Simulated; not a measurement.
# NiO2: scans of the energy surface, part 3 of 3

Aim: for NiO2, break the symmetry and see whether a relaxation comes back.

DFT PBEsol, scalar-relativistic, plane waves, PAW. Earlier steps stand in the parts before.

## Step 8: Relaxation of the disturbed structure

Input file input.yaml:

```yaml
crystal:
  lattice:
    - [0.4653332787, 3.7703227044, 3.6541209353]
    - [4.3505507475, 0.2873007376, 3.8321534765]
    - [4.5404718428, 4.1382763409, 0.0973796422]
  atoms:
    - { symbol: Ni, position: [0.6357492499, 0.637778814, 0.5848589428] }
    - { symbol: Ni, position: [0.6573114997, 0.630237698, 0.0941756118] }
    - { symbol: Ni, position: [0.6280811325, 0.1218744321, 0.6244080522] }
    - { symbol: Ni, position: [0.1269691747, 0.6214752977, 0.6347862161] }
    - { symbol: O, position: [0.4404549198, 0.8163028357, 0.8986158946] }
    - { symbol: O, position: [0.8378223905, 0.8575202479, 0.8912617103] }
    - { symbol: O, position: [0.8099322049, 0.3913861579, 0.3768080242] }
    - { symbol: O, position: [0.4128418041, 0.3918924458, 0.8030833804] }
    - { symbol: O, position: [0.4132008903, 0.3849751257, 0.3703332321] }
    - { symbol: O, position: [0.3722271588, 0.8476416934, 0.3963569906] }
    - { symbol: O, position: [0.8184357435, 0.8772703475, 0.4502812429] }
    - { symbol: O, position: [0.8469738312, 0.4216449044, 0.8750307021] }
basis:
  ecutwfc: 420
kpoints:
  mp_grid: { grid: [6, 6, 6] }
hamiltonian:
  xc: pbesol
scf:
  occupations: { method: gaussian, width: 0.05 }
output:
  forces: true
  stress: true
  eigenvalues: true
relax:
  adjacent_minimum: "off"
  f_tol: 0.01
  max_steps: 80
  cell: { stress_tol: 0.1 }
```

Launch:

```bash
> dft run input.yaml --threads 2 --pin off --max-ram 5120MiB --backend cpu --events-out ev --progress --plain --runs-dir out
```

Output:

```text
Warning: RAYON_NUM_THREADS=2 ignored (pool sized by the plan → 2); use --threads N
Engine: dft, aarch64-unknown-linux-gnu
Pseudopotentials: kind: paw
Pseudopotential: Ni, paw, valence charge 18, recommended cutoff 420 eV (normal), Ni.paw
Pseudopotential: O, paw, valence charge 6, recommended cutoff 420 eV (normal), O.paw
Functional definition: PBEsol
  exchange = pbesol_x
  correlation = pbesol_c
Crystal: 12 atoms, lattice volume = 117.660 Å³
Basis set: ecut = 420 eV, 2311 PW (Γ), exchange–correlation on 72×80×90 points (8 copies of the dense FFT grid, shifted against one another)
Bands: 72, of which v1, the nominal top of the filled ones, is band 60 counted from 1 (59 counted from 0)
Symmetry: 1 space group operations
Space group: P1 (ITA 1), of the structure as read, at distance tolerance 4.9e-5 Å
k-points: 112 of 216 (time reversal used)
Non-local potential: Ni, projectors of the file, l = 0: 3, l = 1: 2, l = 2: 3, l = 3: 1
Non-local potential: O, projectors of the file, l = 0: 2, l = 1: 2, l = 2: 1
PAW form: soft (Blöchl's): semilocal exchange-correlation on the pseudo side does not see the compensation charge
PAW frozen core: Ni, regenerated for the run's functional, and the local potential with it (the file was generated under x = pbe(κ = 0.804, μ = 0.2195149727645171), c = pbe(β = 0.06672455060314922))
PAW frozen core: O, regenerated for the run's functional, and the local potential with it (the file was generated under x = pbe(κ = 0.804, μ = 0.2195149727645171), c = pbe(β = 0.06672455060314922))
PAW one-centre angular grid: Ni, 590 points (default); XC on 64 Gauss nodes
PAW one-centre angular grid: O, 110 points (default); XC on 64 Gauss nodes
Initial density: superposition of atomic densities (neutral atoms: chi_scale 0, normalization atom), corrected by the library's trained network
Initial wavefunctions: pseudopotential atomic-orbital guess
Functional: x = pbesol(κ = 0.804, μ = 0.12345679012345678), c = pbesol(β = 0.046)
SCF iter   1: F=—  HF=-27689.039577 eV  |F-HF|=—  |Δ(HF+E_count)|=         —  Δρ=2.69e-2  dr2=5.23e-1  ethr=1.77e-3  ⟨swp⟩=6.2  Hψ=30937  notcnv=0  defer=22
preconditioner: auto → none  [metal: Δε(μ)=0.049 eV  Ē_g=11.001 eV  σ=0.050 eV  W_gap=0.50  n_scr=44 (ndim 8)  ℏωp=32.1 eV  f_vac=0.192  D(μ)=0.66/eV (n_scr^D=0)  sad-step TF]
SCF iter   2: F=—  HF=-27689.028472 eV  |F-HF|=—  |Δ(HF+E_count)|=   1.11e-2  Δρ=3.61e-2  dr2=1.11e0  ethr=4.36e-4  ⟨swp⟩=3.0  Hψ=16671  notcnv=0  defer=448
preconditioner: auto → LDOS  [metal: Δε(μ)=0.015 eV  Ē_g=10.999 eV  σ=0.050 eV  W_gap=0.16  n_scr=44 (ndim 8)  ℏωp=32.1 eV  f_vac=0.192  D(μ)=1.26/eV (n_scr^D=4)  β→1.0]
SCF iter   3: F=—  HF=-27688.938174 eV  |F-HF|=—  |Δ(HF+E_count)|=   9.03e-2  Δρ=7.12e-3  dr2=4.56e-2  ethr=4.36e-4  ⟨swp⟩=2.1  Hψ=10463  notcnv=0  defer=448
SCF iter   4: F=—  HF=-27688.940689 eV  |F-HF|=—  |Δ(HF+E_count)|=   2.51e-3  Δρ=8.30e-3  dr2=7.41e-2  ethr=3.80e-5  ⟨swp⟩=2.1  Hψ=12813  notcnv=0  defer=448
SCF iter   5: F=—  HF=-27688.934661 eV  |F-HF|=—  |Δ(HF+E_count)|=   6.03e-3  Δρ=3.66e-3  dr2=1.74e-2  ethr=3.80e-5  ⟨swp⟩=2.3  Hψ=11028  notcnv=0  defer=448
SCF iter   6: F=—  HF=-27688.933713 eV  |F-HF|=—  |Δ(HF+E_count)|=   9.47e-4  Δρ=1.96e-3  dr2=4.45e-3  ethr=1.45e-5  ⟨swp⟩=1.6  Hψ=8358  notcnv=0  defer=448
SCF iter   7: F=—  HF=-27688.933473 eV  |F-HF|=—  |Δ(HF+E_count)|=   2.40e-4  Δρ=1.02e-3  dr2=9.60e-4  ethr=3.71e-6  ⟨swp⟩=1.0  Hψ=7800  notcnv=0  defer=448
SCF iter   8: F=—  HF=-27688.933443 eV  |F-HF|=—  |Δ(HF+E_count)|=   3.02e-5  Δρ=5.87e-4  dr2=3.51e-4  ethr=8.00e-7  ⟨swp⟩=1.1  Hψ=7664  notcnv=0  defer=448
SCF iter   9: F=—  HF=-27688.933432 eV  |F-HF|=—  |Δ(HF+E_count)|=   1.08e-5  Δρ=2.46e-4  dr2=6.27e-5  ethr=2.92e-7  ⟨swp⟩=1.1  Hψ=7742  notcnv=0  defer=448
SCF iter  10: F=—  HF=-27688.933423 eV  |F-HF|=—  |Δ(HF+E_count)|=   8.65e-6  Δρ=6.88e-5  dr2=4.67e-6  ethr=5.23e-8  ⟨swp⟩=1.6  Hψ=8368  notcnv=0  defer=448
SCF iter  11: F=—  HF=-27688.933423 eV  |F-HF|=—  |Δ(HF+E_count)|=   4.18e-7  Δρ=3.14e-5  dr2=7.40e-7  ethr=3.89e-9  ⟨swp⟩=2.0  Hψ=10152  notcnv=0  defer=448
SCF iter  12: F=—  HF=-27688.933423 eV  |F-HF|=—  |Δ(HF+E_count)|=   2.02e-8  Δρ=1.42e-5  dr2=1.22e-7  ethr=6.17e-10  ⟨swp⟩=1.9  Hψ=8527  notcnv=0  defer=448
SCF iter  13: F=-27688.933423 eV  HF=-27688.933423 eV  |F-HF|=4.23e-8  |Δ(HF+E_count)|=   3.15e-8  Δρ=9.91e-6  dr2=7.88e-8  ethr=8.33e-11  ⟨swp⟩=11.2  Hψ=31369  notcnv=0
SCF 1 converged in 13 iterations: F = -27688.933423 eV  dr2 = 7.88e-8
relax step   1: F+E_penalty+E_count = -27688.93342260 eV  Δ(F+E_penalty+E_count) = +0.000e0 eV  max|allowed force component| = 1.152e1 eV/Å  Δτ_max = 0.0000 Å  P = +32.585 GPa  Ω = 117.660 Å³  (13 SCF iters, dr2 threshold 1.00e-7 eV, accepted)
Crystal: 12 atoms, lattice volume = 121.681 Å³
Basis set: ecut = 420 eV, 2371 PW (Γ), exchange–correlation on 72×80×90 points (8 copies of the dense FFT grid, shifted against one another)
Initial density: handed on by an earlier stage of this run
Initial wavefunctions: those handed on with the density
iter 1 solved again at ethr=7.49e-4 eV; its pass at ethr=3.10e-3 eV (dr2=8.99e-1 eV) is discarded
SCF iter   1: F=—  HF=-27692.436168 eV  |F-HF|=—  |Δ(HF+E_count)|=         —  Δρ=3.55e-2  dr2=8.97e-1  ethr=7.49e-4  ⟨swp⟩=1.3  Hψ=43448  notcnv=0
preconditioner: auto → Resta (q_TF=auto, 2.722 Å⁻¹)  ε∞=9.6  [insulator: Δε(μ)=0.314 eV  Ē_g=10.768 eV  σ=0.050 eV  W_gap=1.00  n_scr=46 (ndim 8)  ℏωp=31.6 eV  f_vac=0.196  D(μ)=0.00/eV (n_scr^D=0)  ε∞_Penn≈9.6]
SCF iter   2: F=—  HF=-27692.544818 eV  |F-HF|=—  |Δ(HF+E_count)|=   1.09e-1  Δρ=5.37e-2  dr2=2.57e0  ethr=7.47e-4  ⟨swp⟩=3.5  Hψ=14681  notcnv=0  recentre
SCF iter   3: F=—  HF=-27692.377643 eV  |F-HF|=—  |Δ(HF+E_count)|=   1.67e-1  Δρ=2.34e-2  dr2=3.79e-1  ethr=7.47e-4  ⟨swp⟩=3.2  Hψ=14123  notcnv=0  defer=312
SCF iter   4: F=—  HF=-27692.348171 eV  |F-HF|=—  |Δ(HF+E_count)|=   2.95e-2  Δρ=7.96e-3  dr2=4.01e-2  ethr=3.16e-4  ⟨swp⟩=2.0  Hψ=9022  notcnv=0  defer=448
SCF iter   5: F=—  HF=-27692.345872 eV  |F-HF|=—  |Δ(HF+E_count)|=   2.30e-3  Δρ=3.44e-3  dr2=8.63e-3  ethr=3.34e-5  ⟨swp⟩=2.9  Hψ=13569  notcnv=0  defer=448
SCF iter   6: F=—  HF=-27692.345690 eV  |F-HF|=—  |Δ(HF+E_count)|=   1.82e-4  Δρ=2.75e-3  dr2=6.64e-3  ethr=7.19e-6  ⟨swp⟩=2.0  Hψ=9989  notcnv=0  defer=448
SCF iter   7: F=—  HF=-27692.345356 eV  |F-HF|=—  |Δ(HF+E_count)|=   3.34e-4  Δρ=1.33e-3  dr2=1.71e-3  ethr=5.53e-6  ⟨swp⟩=1.0  Hψ=7616  notcnv=0  defer=448
SCF iter   8: F=—  HF=-27692.345286 eV  |F-HF|=—  |Δ(HF+E_count)|=   7.03e-5  Δρ=6.22e-4  dr2=5.02e-4  ethr=1.43e-6  ⟨swp⟩=1.1  Hψ=8189  notcnv=0  defer=448
SCF iter   9: F=—  HF=-27692.345293 eV  |F-HF|=—  |Δ(HF+E_count)|=   7.17e-6  Δρ=3.86e-4  dr2=1.58e-4  ethr=4.18e-7  ⟨swp⟩=2.0  Hψ=12982  notcnv=0  defer=448
SCF iter  10: F=—  HF=-27692.345315 eV  |F-HF|=—  |Δ(HF+E_count)|=   2.22e-5  Δρ=4.01e-4  dr2=1.70e-4  ethr=1.31e-7  ⟨swp⟩=2.3  Hψ=11335  notcnv=0  defer=448
SCF iter  11: F=—  HF=-27692.345318 eV  |F-HF|=—  |Δ(HF+E_count)|=   2.24e-6  Δρ=1.59e-4  dr2=3.06e-5  ethr=1.31e-7  ⟨swp⟩=1.2  Hψ=7638  notcnv=0  defer=448
SCF iter  12: F=—  HF=-27692.345331 eV  |F-HF|=—  |Δ(HF+E_count)|=   1.33e-5  Δρ=1.36e-4  dr2=2.21e-5  ethr=2.55e-8  ⟨swp⟩=2.5  Hψ=12413  notcnv=0  defer=448
SCF iter  13: F=—  HF=-27692.345336 eV  |F-HF|=—  |Δ(HF+E_count)|=   5.26e-6  Δρ=1.06e-4  dr2=1.17e-5  ethr=1.84e-8  ⟨swp⟩=2.6  Hψ=12725  notcnv=0  defer=448
SCF iter  14: F=—  HF=-27692.345336 eV  |F-HF|=—  |Δ(HF+E_count)|=   2.92e-7  Δρ=4.99e-5  dr2=1.80e-6  ethr=9.79e-9  ⟨swp⟩=2.1  Hψ=10592  notcnv=0  defer=448
SCF iter  15: F=—  HF=-27692.345337 eV  |F-HF|=—  |Δ(HF+E_count)|=   6.40e-7  Δρ=3.60e-5  dr2=1.27e-6  ethr=1.00e-9  ⟨swp⟩=11.2  Hψ=35114  notcnv=0
SCF iter  16: F=-27692.345337 eV  HF=-27692.345337 eV  |F-HF|=6.62e-7  |Δ(HF+E_count)|=   2.08e-7  Δρ=3.32e-5  dr2=1.10e-6  ethr=1.00e-9  ⟨swp⟩=5.0  Hψ=32358  notcnv=0
SCF 2 converged in 16 iterations: F = -27692.345337 eV  dr2 = 1.10e-6
relax step   2: F+E_penalty+E_count = -27692.34533665 eV  Δ(F+E_penalty+E_count) = -3.412e0 eV  max|allowed force component| = 6.524e0 eV/Å  Δτ_max = 0.0786 Å  P = +12.875 GPa  Ω = 121.681 Å³  energy of the carried Pulay correction = -2.341e-2 eV  (16 SCF iters, dr2 threshold 1.20e-6 eV, accepted)
Crystal: 12 atoms, lattice volume = 121.141 Å³
Basis set: ecut = 420 eV, 2369 PW (Γ), exchange–correlation on 72×80×90 points (8 copies of the dense FFT grid, shifted against one another)
iter 1 solved again at ethr=1.22e-3 eV; its pass at ethr=3.10e-3 eV (dr2=1.47e0 eV) is discarded
SCF iter   1: F=—  HF=-27694.846007 eV  |F-HF|=—  |Δ(HF+E_count)|=         —  Δρ=5.08e-2  dr2=1.46e0  ethr=1.22e-3  ⟨swp⟩=1.6  Hψ=45469  notcnv=0
preconditioner: auto → Resta (q_TF=auto, 2.724 Å⁻¹)  ε∞=9.7  [insulator: Δε(μ)=0.798 eV  Ē_g=10.740 eV  σ=0.050 eV  W_gap=1.00  n_scr=50 (ndim 8)  ℏωp=31.6 eV  f_vac=0.181  D(μ)=0.00/eV (n_scr^D=0)  ε∞_Penn≈9.7]
SCF iter   2: F=—  HF=-27694.954973 eV  |F-HF|=—  |Δ(HF+E_count)|=   1.09e-1  Δρ=5.33e-2  dr2=2.06e0  ethr=1.22e-3  ⟨swp⟩=4.3  Hψ=16059  notcnv=0
SCF iter   3: F=—  HF=-27694.764934 eV  |F-HF|=—  |Δ(HF+E_count)|=   1.90e-1  Δρ=2.35e-2  dr2=2.86e-1  ethr=1.22e-3  ⟨swp⟩=3.1  Hψ=13549  notcnv=0  defer=400
SCF iter   4: F=—  HF=-27694.762273 eV  |F-HF|=—  |Δ(HF+E_count)|=   2.66e-3  Δρ=1.28e-2  dr2=1.24e-1  ethr=2.38e-4  ⟨swp⟩=3.3  Hψ=13939  notcnv=0  defer=448
SCF iter   5: F=—  HF=-27694.752352 eV  |F-HF|=—  |Δ(HF+E_count)|=   9.92e-3  Δρ=3.50e-3  dr2=7.69e-3  ethr=1.03e-4  ⟨swp⟩=2.9  Hψ=10819  notcnv=0  defer=448
SCF iter   6: F=—  HF=-27694.752555 eV  |F-HF|=—  |Δ(HF+E_count)|=   2.03e-4  Δρ=2.49e-3  dr2=5.08e-3  ethr=6.41e-6  ⟨swp⟩=2.4  Hψ=13430  notcnv=0  defer=448
SCF iter   7: F=—  HF=-27694.752068 eV  |F-HF|=—  |Δ(HF+E_count)|=   4.87e-4  Δρ=9.06e-4  dr2=7.20e-4  ethr=4.23e-6  ⟨swp⟩=2.4  Hψ=10942  notcnv=0  defer=448
SCF iter   8: F=—  HF=-27694.752103 eV  |F-HF|=—  |Δ(HF+E_count)|=   3.43e-5  Δρ=9.66e-4  dr2=8.57e-4  ethr=6.00e-7  ⟨swp⟩=2.0  Hψ=12991  notcnv=0  defer=448
SCF iter   9: F=—  HF=-27694.752044 eV  |F-HF|=—  |Δ(HF+E_count)|=   5.89e-5  Δρ=3.28e-4  dr2=1.13e-4  ethr=6.00e-7  ⟨swp⟩=2.1  Hψ=9306  notcnv=0  defer=448
SCF iter  10: F=—  HF=-27694.752061 eV  |F-HF|=—  |Δ(HF+E_count)|=   1.71e-5  Δρ=2.92e-4  dr2=1.01e-4  ethr=9.40e-8  ⟨swp⟩=2.3  Hψ=12870  notcnv=0  defer=448
SCF iter  11: F=—  HF=-27694.752058 eV  |F-HF|=—  |Δ(HF+E_count)|=   2.47e-6  Δρ=1.35e-4  dr2=2.08e-5  ethr=8.42e-8  ⟨swp⟩=1.4  Hψ=9776  notcnv=0  defer=448
SCF iter  12: F=—  HF=-27694.752061 eV  |F-HF|=—  |Δ(HF+E_count)|=   2.66e-6  Δρ=1.31e-4  dr2=1.76e-5  ethr=1.73e-8  ⟨swp⟩=2.1  Hψ=11491  notcnv=0  defer=448
SCF iter  13: F=—  HF=-27694.752061 eV  |F-HF|=—  |Δ(HF+E_count)|=   4.03e-7  Δρ=6.06e-5  dr2=5.03e-6  ethr=1.47e-8  ⟨swp⟩=2.4  Hψ=11003  notcnv=0  defer=448
SCF iter  14: F=—  HF=-27694.752062 eV  |F-HF|=—  |Δ(HF+E_count)|=   5.32e-7  Δρ=3.17e-5  dr2=1.25e-6  ethr=4.19e-9  ⟨swp⟩=1.4  Hψ=8820  notcnv=0  defer=448
SCF iter  15: F=—  HF=-27694.752063 eV  |F-HF|=—  |Δ(HF+E_count)|=   7.40e-7  Δρ=4.04e-5  dr2=1.30e-6  ethr=1.00e-9  ⟨swp⟩=12.2  Hψ=36652  notcnv=0
SCF iter  16: F=-27694.752063 eV  HF=-27694.752063 eV  |F-HF|=6.59e-8  |Δ(HF+E_count)|=   5.81e-8  Δρ=1.86e-5  dr2=3.45e-7  ethr=1.00e-9  ⟨swp⟩=3.0  Hψ=32634  notcnv=0
SCF 3 converged in 16 iterations: F = -27694.752063 eV  dr2 = 3.45e-7
relax step   3: F+E_penalty+E_count = -27694.75206273 eV  Δ(F+E_penalty+E_count) = -2.407e0 eV  max|allowed force component| = 1.782e0 eV/Å  Δτ_max = 0.1198 Å  P = +1.055 GPa  Ω = 121.141 Å³  energy of the carried Pulay correction = -2.031e-2 eV  (16 SCF iters, dr2 threshold 1.20e-6 eV, accepted)
[... 18 lines left out ...]
relax step   4: F+E_penalty+E_count = -27695.11732770 eV  Δ(F+E_penalty+E_count) = -3.653e-1 eV  max|allowed force component| = 4.501e-2 eV/Å  Δτ_max = 0.0974 Å  P = -0.355 GPa  Ω = 120.231 Å³  energy of the carried Pulay correction = -1.506e-2 eV  (13 SCF iters, dr2 threshold 1.20e-6 eV, accepted)
[... 16 lines left out ...]
relax step   5: F+E_penalty+E_count = -27695.12359482 eV  Δ(F+E_penalty+E_count) = -6.267e-3 eV  max|allowed force component| = 3.775e-3 eV/Å  Δτ_max = 0.0105 Å  P = +0.492 GPa  Ω = 119.381 Å³  energy of the carried Pulay correction = -1.012e-2 eV  (11 SCF iters, dr2 threshold 1.20e-6 eV, accepted)
[... 12 lines left out ...]
relax step   6: F+E_penalty+E_count = -27695.12164602 eV  Δ(F+E_penalty+E_count) = +1.949e-3 eV  max|allowed force component| = 7.880e-3 eV/Å  Δτ_max = 0.0026 Å  P = -0.077 GPa  Ω = 119.837 Å³  energy of the carried Pulay correction = -1.277e-2 eV  (7 SCF iters, dr2 threshold 9.54e-7 eV, accepted)
[... 12 lines left out ...]
relax step   7: F+E_penalty+E_count = -27695.12175426 eV  Δ(F+E_penalty+E_count) = -1.082e-4 eV  max|allowed force component| = 7.186e-4 eV/Å  Δτ_max = 0.0005 Å  P = +0.003 GPa  Ω = 119.821 Å³  energy of the carried Pulay correction = -1.268e-2 eV  (8 SCF iters, dr2 threshold 2.64e-8 eV, accepted)
Basis set: ecut = 420 eV, 2331 PW (Γ), exchange–correlation on 80×80×80 points (8 copies of the dense FFT grid, shifted against one another)
Initial wavefunctions: pseudopotential atomic-orbital guess (no wavefunctions were taken with the density)
iter 1 solved again at ethr=8.67e-7 eV; its pass at ethr=3.10e-3 eV (dr2=1.04e-3 eV) is discarded
SCF iter   1: F=—  HF=-27695.223338 eV  |F-HF|=—  |Δ(HF+E_count)|=         —  Δρ=2.43e-3  dr2=7.12e-4  ethr=8.67e-7  ⟨swp⟩=3.0  Hψ=52624  notcnv=0
preconditioner: auto → Resta (q_TF=auto, 2.729 Å⁻¹)  ε∞=9.7  [insulator: Δε(μ)=1.151 eV  Ē_g=10.786 eV  σ=0.050 eV  W_gap=1.00  n_scr=50 (ndim 8)  ℏωp=31.8 eV  f_vac=0.176  D(μ)=0.00/eV (n_scr^D=0)  ε∞_Penn≈9.7]
SCF iter   2: F=—  HF=-27695.242028 eV  |F-HF|=—  |Δ(HF+E_count)|=   1.87e-2  Δρ=1.25e-3  dr2=2.10e-4  ethr=5.93e-7  ⟨swp⟩=2.0  Hψ=13537  notcnv=0
SCF iter   3: F=—  HF=-27695.248704 eV  |F-HF|=—  |Δ(HF+E_count)|=   6.68e-3  Δρ=5.68e-4  dr2=2.37e-4  ethr=1.75e-7  ⟨swp⟩=2.0  Hψ=12665  notcnv=0
SCF iter   4: F=—  HF=-27695.248769 eV  |F-HF|=—  |Δ(HF+E_count)|=   6.56e-5  Δρ=5.02e-4  dr2=1.90e-4  ethr=1.75e-7  ⟨swp⟩=2.0  Hψ=13978  notcnv=0
SCF iter   5: F=—  HF=-27695.248844 eV  |F-HF|=—  |Δ(HF+E_count)|=   7.51e-5  Δρ=2.08e-4  dr2=3.29e-5  ethr=1.59e-7  ⟨swp⟩=1.0  Hψ=8064  notcnv=0
SCF iter   6: F=—  HF=-27695.248872 eV  |F-HF|=—  |Δ(HF+E_count)|=   2.73e-5  Δρ=4.10e-5  dr2=1.54e-6  ethr=2.74e-8  ⟨swp⟩=1.0  Hψ=8064  notcnv=0
SCF iter   7: F=—  HF=-27695.248858 eV  |F-HF|=—  |Δ(HF+E_count)|=   1.36e-5  Δρ=1.64e-5  dr2=2.24e-7  ethr=1.29e-9  ⟨swp⟩=2.1  Hψ=10588  notcnv=0
SCF iter   8: F=—  HF=-27695.248859 eV  |F-HF|=—  |Δ(HF+E_count)|=   4.03e-7  Δρ=1.19e-5  dr2=1.35e-7  ethr=1.87e-10  ⟨swp⟩=2.0  Hψ=12020  notcnv=0
SCF iter   9: F=—  HF=-27695.248859 eV  |F-HF|=—  |Δ(HF+E_count)|=   1.39e-7  Δρ=1.27e-5  dr2=1.55e-7  ethr=1.13e-10  ⟨swp⟩=2.1  Hψ=10743  notcnv=0
SCF iter  10: F=—  HF=-27695.248859 eV  |F-HF|=—  |Δ(HF+E_count)|=   1.12e-8  Δρ=6.18e-6  dr2=4.53e-8  ethr=1.13e-10  ⟨swp⟩=1.0  Hψ=8064  notcnv=0
SCF iter  11: F=—  HF=-27695.248859 eV  |F-HF|=—  |Δ(HF+E_count)|=   1.72e-9  Δρ=3.53e-6  dr2=1.67e-8  ethr=3.77e-11  ⟨swp⟩=2.1  Hψ=12074  notcnv=0
SCF iter  12: F=—  HF=-27695.248859 eV  |F-HF|=—  |Δ(HF+E_count)|=  2.91e-10  Δρ=2.47e-6  dr2=5.47e-9  ethr=1.39e-11  ⟨swp⟩=2.4  Hψ=12423  notcnv=0
SCF iter  13: F=—  HF=-27695.248859 eV  |F-HF|=—  |Δ(HF+E_count)|=   8.50e-9  Δρ=1.04e-6  dr2=7.27e-10  ethr=4.56e-12  ⟨swp⟩=1.0  Hψ=8075  notcnv=0
SCF iter  14: F=—  HF=-27695.248859 eV  |F-HF|=—  |Δ(HF+E_count)|=   1.19e-9  Δρ=1.16e-6  dr2=1.21e-9  ethr=1.00e-12  ⟨swp⟩=4.7  Hψ=28243  notcnv=0
SCF iter  15: F=-27695.248859 eV  HF=-27695.248859 eV  |F-HF|=1.06e-10  |Δ(HF+E_count)|=  9.09e-11  Δρ=2.37e-7  dr2=4.58e-11  ethr=1.00e-12  ⟨swp⟩=3.0  Hψ=27341  notcnv=0
SCF 8 converged in 15 iterations: F = -27695.248859 eV  dr2 = 4.58e-11
relax step   8: F+E_penalty+E_count = -27695.24885877 eV  Δ(F+E_penalty+E_count) = -1.271e-1 eV  max|allowed force component| = 6.626e-3 eV/Å  Δτ_max = 0.0000 Å  P = +1.526 GPa  Ω = 119.821 Å³  stress off target by 3.24e0 GPa  SCF on the basis re-selected at this cell (its energy is not comparable with the rows above)  (15 SCF iters)
basis re-selected at this cell: Δ(F+E_penalty+E_count) = -1.271e-1 eV, ΔP = +1.524 GPa vs the last step (what re-selecting the basis moved, of the pressure what is left beyond the Pulay correction that the steps carried, after the strain that the cell walked since its last selection, with what the two solves' SCF thresholds leave and, on support functions, any second-order correction that the steps lacked; it is no measure of the basis error at this ecutwfc). The dense FFT grid was sized anew with the basis: this SCF ran on 40×40×40 points, the steps before it on 36×40×45, so part of this shift can come from that change (see relax.cell in the input reference). This SCF's stress stands 3.24e0 GPa from its target on what of the cell is left free (relax.cell.stress_tol is 1.00e-1 GPa) and its largest allowed force component is 6.63e-3 eV/Å (relax.f_tol is 1.00e-2 eV/Å): not within both, so this SCF does not close the relaxation
Crystal: 12 atoms, lattice volume = 121.071 Å³
Basis set: ecut = 420 eV, 2417 PW (Γ), exchange–correlation on 80×80×80 points (8 copies of the dense FFT grid, shifted against one another)
iter 1 solved again at ethr=9.22e-6 eV; its pass at ethr=3.10e-3 eV (dr2=1.11e-2 eV) is discarded
SCF iter   1: F=—  HF=-27695.264161 eV  |F-HF|=—  |Δ(HF+E_count)|=         —  Δρ=4.97e-3  dr2=1.17e-2  ethr=9.22e-6  ⟨swp⟩=2.0  Hψ=41849  notcnv=0
preconditioner: auto → Resta (q_TF=auto, 2.724 Å⁻¹)  ε∞=9.7  [insulator: Δε(μ)=1.156 eV  Ē_g=10.726 eV  σ=0.050 eV  W_gap=1.00  n_scr=50 (ndim 8)  ℏωp=31.7 eV  f_vac=0.182  D(μ)=0.00/eV (n_scr^D=0)  ε∞_Penn≈9.7]
SCF iter   2: F=—  HF=-27695.263826 eV  |F-HF|=—  |Δ(HF+E_count)|=   3.35e-4  Δρ=4.31e-3  dr2=1.14e-2  ethr=9.22e-6  ⟨swp⟩=2.1  Hψ=12533  notcnv=0
SCF iter   3: F=—  HF=-27695.263073 eV  |F-HF|=—  |Δ(HF+E_count)|=   7.52e-4  Δρ=2.62e-3  dr2=5.46e-3  ethr=9.22e-6  ⟨swp⟩=2.1  Hψ=11270  notcnv=0
SCF iter   4: F=—  HF=-27695.262643 eV  |F-HF|=—  |Δ(HF+E_count)|=   4.30e-4  Δρ=1.19e-3  dr2=1.27e-3  ethr=4.55e-6  ⟨swp⟩=1.0  Hψ=8064  notcnv=0
SCF iter   5: F=—  HF=-27695.262556 eV  |F-HF|=—  |Δ(HF+E_count)|=   8.77e-5  Δρ=7.16e-4  dr2=4.65e-4  ethr=1.05e-6  ⟨swp⟩=2.2  Hψ=9980  notcnv=0
SCF iter   6: F=—  HF=-27695.262521 eV  |F-HF|=—  |Δ(HF+E_count)|=   3.43e-5  Δρ=1.85e-4  dr2=6.13e-5  ethr=3.88e-7  ⟨swp⟩=1.2  Hψ=8114  notcnv=0
SCF iter   7: F=—  HF=-27695.262530 eV  |F-HF|=—  |Δ(HF+E_count)|=   8.47e-6  Δρ=8.10e-5  dr2=1.25e-5  ethr=5.11e-8  ⟨swp⟩=2.0  Hψ=11910  notcnv=0
SCF iter   8: F=—  HF=-27695.262536 eV  |F-HF|=—  |Δ(HF+E_count)|=   6.54e-6  Δρ=1.16e-4  dr2=1.59e-5  ethr=1.05e-8  ⟨swp⟩=2.0  Hψ=12153  notcnv=0
SCF iter   9: F=—  HF=-27695.262535 eV  |F-HF|=—  |Δ(HF+E_count)|=   9.72e-7  Δρ=4.20e-5  dr2=1.59e-6  ethr=1.05e-8  ⟨swp⟩=2.2  Hψ=11474  notcnv=0
SCF iter  10: F=—  HF=-27695.262536 eV  |F-HF|=—  |Δ(HF+E_count)|=   4.87e-7  Δρ=4.60e-5  dr2=2.12e-6  ethr=1.00e-9  ⟨swp⟩=6.3  Hψ=32976  notcnv=0
```

It took 11 min on 2 threads of Arm Neoverse V2, shared host.

The run hit its time limit, so its numbers aren't used.

## Step 9: Summary of results

This closing draws on all 3 parts. 

| quantity | value |
| --- | --- |
| cost of the disturbance (test of stability by relaxation, step 3) | 114.1 meV/atom |
| end of the relaxation, from the reference (test of stability by relaxation, step 3) | +0.0 meV/atom |
| final space group (test of stability by relaxation, step 3) | Fd-3m (tolerance 0.05 Å; reference Fd-3m) |
| volume change (test of stability by relaxation, step 3) | -0.05 % |

What this shows: Test of stability by relaxation, step 3: the relaxation returns to the undisturbed structure, within 1.5 meV/atom: a sign of a true local minimum against this disturbance. Symmetry broken, then relaxed, step 6: one relaxation did not finish, so whether it returns stays open. The final runs have no spin polarisation, so a magnetic state may lie lower.
